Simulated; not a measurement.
# SnBrCl3: from a guess to a relaxed structure

The task: take a trial cell of SnBrCl3 to zero force and stress.

Computed with an electronic-structure code (DFT PBE, scalar-relativistic, plane waves, PAW, unless a step's input says otherwise).

**1. The system as given**

The structure is trigonal, space group R32 (No. 155). Conventional cell: a = 6.638 Å, b = 6.638 Å, c = 12.370 Å, α = 90.00°, β = 90.00°, γ = 120.00°. Around Sn (site symmetry 32) lie 6 Cl at 3.26 Å. Br (site symmetry 32) is surrounded by 3 Cl at 1.67 Å. Cl (site symmetry 2) has 1 Br at 1.67 Å as nearest neighbours.

Structure file:

```xyz
5
Lattice="3.3192 1.9163 4.1232 -3.3192 1.9163 4.1232 0.0000 -3.8327 4.1232" Properties=species:S:1:pos:R:3 pbc="T T T"
Sn    0.0000    0.0000    6.1848
Br    0.0000    0.0000    0.0000
Cl    0.8357   -2.3851    4.1232
Cl    1.6477    1.9163    4.1232
Cl   -2.4834    0.4688    4.1232
```

The cell is invented: species swapped into a database cell of SrCO3 (R32, No. 155), with Sn on the Sr sites, Br on the C sites and Cl on the O sites. Lengths come from tabulated atomic sizes and are only a guess.

**2. Probe: one point on a coarse mesh**

input.yaml reads:

```yaml
crystal:
  lattice:
    - [3.31917682, 1.91632763, 4.12320918]
    - [-3.31917682, 1.91632763, 4.12320918]
    - [0.0, -3.83265526, 4.12320918]
  atoms:
    - { symbol: Sn, position: [0.5, 0.5, 0.5] }
    - { symbol: Br, position: [0.0, 0.0, 0.0] }
    - { symbol: Cl, position: [0.25178801, 0.0, 0.74821199] }
    - { symbol: Cl, position: [0.74821199, 0.25178801, 0.0] }
    - { symbol: Cl, position: [0.0, 0.74821199, 0.25178801] }
basis:
  ecutwfc: 420
kpoints:
  mp_grid: { grid: [3, 3, 3] }
hamiltonian:
  xc: pbe
scf:
  occupations: { method: gaussian, width: 0.1 }
  lower_state_search: "off"
output:
  forces: true
  stress: true
  eigenvalues: true
```

Started as:

```sh
dft run input.yaml --threads 1 --pin off --max-ram 2560MiB --backend cpu --events-out ev --progress --plain --runs-dir out
```

Standard output, shortened:

```text
Warning: RAYON_NUM_THREADS=1 ignored (pool sized by the plan → 1); use --threads N
[...]
Pseudopotentials: kind: paw
Pseudopotential: Sn, paw, valence charge 14, recommended cutoff 420 eV (normal), Sn.paw
Pseudopotential: Br, paw, valence charge 7, recommended cutoff 420 eV (normal), Br.paw
Pseudopotential: Cl, paw, valence charge 7, recommended cutoff 420 eV (normal), Cl.paw
Functional definition: PBE
[...]
Crystal: 5 atoms, lattice volume = 157.357 Å³
Basis set: ecut = 420 eV, 3085 PW (Γ), exchange–correlation on 80×80×80 points (8 copies of the dense FFT grid, shifted against one another)
Bands: 26, of which v1, the nominal top of the filled ones, is band 21 counted from 1 (20 counted from 0)
Symmetry: 6 space group operations
[...]
SCF converged after 10 iterations
Free energy (F): -12022.214430 eV
[...]
E sigma→0 (E₀):  -12022.190201 eV
Entropy (-TS):   -0.048457 eV (-9.691 meV/atom)
Fermi energy:    5.562197 eV
[...]
--- Forces (eV/Å), atoms counted from 1 ---
  atom   1  Sn    -0.00000000     0.00000000    -0.00000000
  atom   2  Br    -0.00000000     0.00000000    -0.00000000
  atom   3  Cl    15.15856258    26.25540057     0.00000000
  atom   4  Cl   -30.31712517     0.00000000    -0.00000000
  atom   5  Cl    15.15856258   -26.25540057     0.00000000
[...]
--- Stress (GPa, compression-positive) ---
       79.078214       0.000000       0.000000
        0.000000      79.078214       0.000000
        0.000000       0.000000       0.166600
  P = ⅓ Tr σ = 52.7743 GPa (527.743 kbar)
--- Band table (eV; the first three rows and the last of 6) ---
[... band rows left out ...]
[...]
```

Wall time 3 s (1 thread of Intel Xeon Platinum 8488C (Sapphire Rapids), shared host); peak memory 0.41 GiB.

The probe gives pressure 52.8 GPa, largest force 30.32 eV/Å, gap on this mesh none (metal). A guess like this is first relaxed loosely on the coarse mesh.

(Part 1 of 4 ends here.)
